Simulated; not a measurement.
Input of a run:

Contents of input.yaml:

```yaml
crystal:
  lattice:
    - [5.605, 0.0, 0.0]
    - [-2.8025, 4.8540723882, 0.0]
    - [0.0, 0.0, 4.639]
  atoms:
    - { symbol: Tl, position: [0.0, 0.5, 0.0] }
    - { symbol: Tl, position: [0.5, 0.5, 0.0] }
    - { symbol: Tl, position: [0.5, 0.0, 0.0] }
    - { symbol: Pt, position: [0.6666666667, 0.3333333333, 0.5] }
    - { symbol: Pt, position: [0.3333333333, 0.6666666667, 0.5] }
    - { symbol: Pt, position: [0.0, 0.0, 0.0] }
hamiltonian:
  xc: pbe
  pseudopotentials: { kind: paw, source: dft }
kpoints:
  mp_grid: { grid: [6, 6, 6] }
scf:
  occupations: { method: fermi_dirac, width: 0.05 }
output:
  forces: true
  stress: true
  eigenvalues: true
relax:
  f_tol: 0.01
  max_steps: 40
  cell: { stress_tol: 0.05 }
```

Potentials or basis: built-in PAW earlier set.

Command:

```sh
$ dft run input.yaml --threads 2 --pin off --max-ram 5632MiB --backend cpu --events-out ev --progress --plain --runs-dir out
```

Problem. What does it give for the band gap on the k mesh?

Solution. None (metal or under the smearing width).

Problem. What does it give for the relaxed volume?

Solution. 25.34 Å³/atom.

Final structure:
```
CELL_PARAMETERS angstrom
6.74810 0.00000 0.00000
-3.37405 5.84403 0.00000
0.00000 0.00000 3.85553
ATOMIC_POSITIONS crystal
Tl 0.00000 0.50000 0.00000
Tl 0.50000 0.50000 0.00000
Tl 0.50000 0.00000 0.00000
Pt 0.66667 0.33333 0.50000
Pt 0.33333 0.66667 0.50000
Pt 0.00000 0.00000 0.00000
```

Caveat: the volume moved by over 15 %. PBE usually gives volumes a little too large and moduli too small.

The PBE cell relaxation behind this (6 atoms in its input) needed 4.1 min of wall time on 2 threads of Arm Neoverse V1, with a peak memory of 0.74 GiB. The host was shared, and the program was a development build.
